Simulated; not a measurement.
**NbN: stress in a strained cell**

Aim: deform NbN (zz strain of +2 %) and compute stress, forces and field gradients with LAPW, PAW and all-electron datasets made for the crystal.

Method: DFT PBEsol, scalar-relativistic.

### 1 The structure to begin with

Symmetry: Fm-3m, No. 225, cubic system. Conventional cell: a = 4.389 Å, b = 4.389 Å, c = 4.389 Å, α = 90.00°, β = 90.00°, γ = 90.00°. Nb (site symmetry m-3m) is surrounded by 6 N at 2.19 Å. Around N (site symmetry m-3m) lie 6 Nb at 2.19 Å.

Structure file:

```cif
data_structure
_symmetry_space_group_name_H-M 'P 1'
_symmetry_Int_Tables_number 1
_cell_length_a 3.1035
_cell_length_b 3.1035
_cell_length_c 3.1035
_cell_angle_alpha 60.000
_cell_angle_beta 60.000
_cell_angle_gamma 60.000
_cell_volume 21.14
loop_
_atom_site_label
_atom_site_type_symbol
_atom_site_fract_x
_atom_site_fract_y
_atom_site_fract_z
_atom_site_occupancy
Nb1 Nb 0.50000 0.50000 0.50000 1
N1 N 0.00000 0.00000 0.00000 1
```

Atoms are numbered in the order of the input: Nb1, N2.

### 2 After the deformation

Space group Fm-3m before, I4/mmm after.

### 3 All-electron LAPW

input.yaml reads:

```yaml
crystal:
  lattice:
    - [0.0, 2.1945, 2.23839]
    - [2.1945, 0.0, 2.23839]
    - [2.1945, 2.1945, 0.0]
  atoms:
    - { symbol: Nb, position: [0.5, 0.5, 0.5] }
    - { symbol: "N", position: [0.0, 0.0, 0.0] }
kpoints:
  mp_grid: { grid: [14, 14, 14] }
  band_path:
    path:
      - [0.0, 0.0, 0.0]
      - [0.0, 0.5, 0.5]
      - [0.25, 0.75, 0.5]
      - [0.0, 0.5, 0.0]
      - [0.0, 0.0, 0.0]
      - [0.5, 0.5, 0.0]
      - [0.3701460977, 0.6298539023, 0.0]
      - [-0.3701460977, 0.3701460977, 0.0]
      - [0.0, 0.0, 0.0]
    npoints: 5
scf:
  occupations: { method: fermi_dirac, width: 0.08 }
hamiltonian:
  xc: pbesol
  pseudopotentials: { kind: all_electron, lapw: { basis_error: 0.001 } }
output:
  forces: true
  stress: true
  eigenvalues: true
```

Command:

```sh
dft run input.yaml --threads 1 --pin off --max-ram 3072MiB --backend cpu --events-out ev --progress --plain --runs-dir out
```

Output, cut to the lines that bear on the results:

```text
LAPW: plane waves up to 9.090 Å⁻¹, error target 1.0e-3 eV per atom; small_component_spin mean_spin; N in spheres of 0.997 Å, 7 of its electrons in bands, Dirac shells []; Nb in spheres of 1.198 Å, 31 of its electrons in bands, Dirac shells []
[...]
Pseudopotentials: kind: all_electron
Pseudopotential: Nb, LAPW, valence charge 31, Koelling and Harmon's equation, gaussian nucleus
Pseudopotential: N, LAPW, valence charge 7, Koelling and Harmon's equation, gaussian nucleus
Functional definition: PBEsol
[...]
Crystal: 2 atoms, lattice volume = 21.559 Å³
Basis set: ecut = 314.795695323186 eV, 283 PW (Γ), FFT grids on a1−a2, a2, a3, exchange–correlation at level 2
Bands: 23, of which v1, the nominal top of the filled ones, is band 19 counted from 1 (18 counted from 0)
Symmetry: 16 space group operations
Space group: I4/mmm (ITA 139), of the structure as read, at distance tolerance 2.8e-5 Å
k-points: 244 of 2744
[...]
SCF iter   1: F=—  HF=-105379.093415 eV  |F-HF|=—  |Δ(HF+E_count)|=         —  Δρ=1.60e-1  dr2=6.98e0  ethr=1.84e-2  ⟨swp⟩=2.0  Hψ=67418  notcnv=0
[...]
the basis was enlarged: its passes take 155.6 KiB over the memory plan, 1 of 1 planned eigensolver slots
[...]
SCF iter   9: F=-105375.829845 eV  HF=-105375.829846 eV  |F-HF|=5.33e-8  |Δ(HF+E_count)|=   1.60e-6  Δρ=1.87e-5  dr2=6.83e-8  ethr=1.25e-8  ⟨swp⟩=2.0  Hψ=18426  notcnv=0
[...]
NSCF: frozen V_eff on 41 k-points
SCF converged after 9 iterations
Free energy (F): -105375.829845 eV
[...]
E sigma→0 (E₀):  -105375.819293 eV
Entropy (-TS):   -0.021106 eV (-10.553 meV/atom)
Fermi energy:    21.919442 eV
[...]
--- Forces (eV/Å), atoms counted from 1 ---
  atom   1  Nb     0.00000000     0.00000000     0.00000000
  atom   2  N      0.00000000     0.00000000     0.00000000
[...]
--- Stress (GPa, compression-positive) ---
       -4.751017       0.000000       0.000000
        0.000000      -4.751017       0.000000
        0.000000       0.000000     -13.922692
  P = ⅓ Tr σ = -7.8082 GPa (-78.082 kbar)
--- Band table (eV; the first three rows and the last of 244) ---
[...]
```

Run time: 36 s. Hardware: 1 thread of Intel Xeon Platinum 8488C (Sapphire Rapids), shared host; peak memory 0.67 GiB.

Read from it: pressure -7.81 GPa; no gap.

### 4 PAW with frozen cores

input.yaml reads:

```yaml
crystal:
  lattice:
    - [0.0, 2.1945, 2.23839]
    - [2.1945, 0.0, 2.23839]
    - [2.1945, 2.1945, 0.0]
  atoms:
    - { symbol: Nb, position: [0.5, 0.5, 0.5] }
    - { symbol: "N", position: [0.0, 0.0, 0.0] }
kpoints:
  mp_grid: { grid: [14, 14, 14] }
scf:
  occupations: { method: fermi_dirac, width: 0.08 }
hamiltonian:
  xc: pbesol
  pseudopotentials: { kind: paw }
output:
  forces: true
  stress: true
  eigenvalues: true
  efg: { contact_densities: true }
```

Command:

```sh
dft run input.yaml --threads 1 --pin off --max-ram 3072MiB --backend cpu --events-out ev --progress --plain --runs-dir out
```

Output, cut to the lines that bear on the results:

```text
Nb: output.efg is read without spin–orbit coupling, which moves field gradients at and beside such atoms by some per cent and up to a factor of two; PAW files take it under magnetization.noncollinear and magnetization.spin_orbit
[...]
Pseudopotentials: kind: paw
Pseudopotential: Nb, paw, valence charge 13, recommended cutoff 420 eV (normal)
Pseudopotential: N, paw, valence charge 5, recommended cutoff 420 eV (normal)
[... 1 set-up line as earlier in the session ...]
[...]
Crystal: 2 atoms, lattice volume = 21.559 Å³
Basis set: ecut = 420 eV, 411 PW (Γ), exchange–correlation on 48×48×48 points (8 copies of the dense FFT grid, shifted against one another)
Bands: 13, of which v1, the nominal top of the filled ones, is band 9 counted from 1 (8 counted from 0)
[... 2 set-up lines as earlier in the session ...]
k-points: 244 of 2744
[...]
  atom   1  Nb     0.00000000    -0.00000000    -0.00000000
  atom   2  N     -0.00000000     0.00000000     0.00000000
[...]
--- Stress (GPa, compression-positive) ---
       -4.688169       0.000000       0.000000
        0.000000      -4.688169       0.000000
        0.000000       0.000000     -13.878004
  P = ⅓ Tr σ = -7.7514 GPa (-77.514 kbar)
--- PAW observables at the nuclei: V_zz in 10²¹ V/m², potentials from the cell's mean, atoms counted from 1 ---
  atom   1  Nb V_zz =    +3.302113   η = 0.0000   by run symmetry: allowed
            electrostatic potential = -6145.013862 V   contact ρ = 540025.497280 e/Å³
  atom   2  N  V_zz =    +0.702041   η = 0.0000   by run symmetry: allowed
            electrostatic potential = -525.332834 V   contact ρ = 1404.415286 e/Å³
--- Band table (eV; the first three rows and the last of 244) ---
  k-point 0: bands = ["-36.1875", "-11.8971", "-11.8971", "-11.8940", "2.6243", "16.7507", "16.8343", "16.8343", "17.9549", "18.1783", "18.1783", "19.7715", "20.0322", "23.1809", "29.3874", "42.3281", "42.3281"]
[...]
```

Wall time 6.1 s (1 thread of Intel Xeon Platinum 8488C (Sapphire Rapids), shared host); peak memory 0.44 GiB.

In short: pressure -7.75 GPa; no gap; Vzz Nb1 3.30 (η = 0.00), N2 0.70 (η = 0.00) (10²¹ V/m²).

### 5 All-electron PAW on datasets made for the crystal

input.yaml, as its differences from that of step 4:

```diff
@@ -14,3 +14,3 @@
   xc: pbesol
-  pseudopotentials: { kind: paw }
+  pseudopotentials: { kind: all_electron, datasets: crystal }
 output:
```

Command:

```sh
dft run input.yaml --threads 1 --pin off --max-ram 3072MiB --backend cpu --events-out ev --progress --plain --runs-dir out
```

Output, cut to the lines that bear on the results:

```text
[...]
band count auto-derived: 15 (N_el = 18.0; filled up to band 9; 13 by the electrons, moments and atoms)
Nb: output.efg is read without spin–orbit coupling, which moves field gradients at and beside such atoms by some per cent and up to a factor of two; PAW files take it under magnetization.noncollinear and magnetization.spin_orbit
[...]
[... 1 set-up line as earlier in the session ...]
Pseudopotential: Nb, paw, valence charge 13, recommended cutoff 360 eV (normal), Koelling and Harmon's equation, gaussian nucleus
Pseudopotential: N, paw, valence charge 5, recommended cutoff 360 eV (normal), Koelling and Harmon's equation, gaussian nucleus
[... 1 set-up line as earlier in the session ...]
[...]
Crystal: 2 atoms, lattice volume = 21.559 Å³
Basis set: ecut = 360 eV, 331 PW (Γ), exchange–correlation on 40×40×40 points (8 copies of the dense FFT grid, shifted against one another)
[...]
--- Forces (eV/Å), atoms counted from 1 ---
  atom   1  Nb     0.00000000    -0.00000000     0.00000000
  atom   2  N     -0.00000000    -0.00000000     0.00000000
[...]
--- Stress (GPa, compression-positive) ---
       -4.751010       0.000000       0.000000
        0.000000      -4.751010       0.000000
        0.000000       0.000000     -13.921885
  P = ⅓ Tr σ = -7.8080 GPa (-78.080 kbar)
--- PAW observables at the nuclei: V_zz in 10²¹ V/m², potentials from the cell's mean, atoms counted from 1 ---
  atom   1  Nb V_zz =    +3.412114   η = 0.0000   by run symmetry: allowed
            electrostatic potential = -6143.200702 V   contact ρ = 540080.452045 e/Å³
  atom   2  N  V_zz =    +0.698690   η = 0.0000   by run symmetry: allowed
            electrostatic potential = -524.562071 V   contact ρ = 1404.672197 e/Å³
--- Band table (eV; the first three rows and the last of 244) ---
  k-point 0: bands = ["-34.3383", "-10.0441", "-10.0441", "-10.0413", "4.4758", "18.5988", "18.6825", "18.6825", "19.8023", "20.0260", "20.0260", "21.6167", "21.8768", "25.0404"]
[...]
```

Run time: 15 s. Hardware: 1 thread of Intel Xeon Platinum 8488C (Sapphire Rapids), shared host; peak memory 0.63 GiB.

Result: pressure -7.81 GPa; no gap; Vzz Nb1 3.41 (η = 0.00), N2 0.70 (η = 0.00) (10²¹ V/m²).

### 6 Side by side

Stress (GPa, compression positive):

```
          method     xx     yy      zz    yz    xz    xy
            LAPW  -4.75  -4.75  -13.92  0.00  0.00  0.00
             PAW  -4.69  -4.69  -13.88  0.00  0.00  0.00
crystal datasets  -4.75  -4.75  -13.92  0.00  0.00  0.00
```

| method | pressure (GPa) | Vzz Nb1 (10²¹ V/m²) | Vzz N2 (10²¹ V/m²) | SCF cycles, all passes |
| --- | --- | --- | --- | --- |
| LAPW | -7.81 | – | – | 9 |
| PAW | -7.75 | 3.30 | 0.70 | 6 |
| crystal datasets | -7.81 | 3.41 | 0.70 | 8 |

### 7 Outcome

| quantity | value |
| --- | --- |
| pressure | LAPW -7.81, PAW -7.75, crystal datasets -7.81 GPa |
| largest shear or deviatoric stress (LAPW) | 6.11 GPa |

**Reading.** The largest part of the stress beyond the pressure is 6.11 GPa in size, in the zz component; the atoms are carried along and not relaxed. No run of the undeformed cell stands beside it, so the pressure holds what the given cell had before the change. PAW: stress within 0.06 GPa of LAPW. Crystal datasets: stress within 0.01 GPa of LAPW.
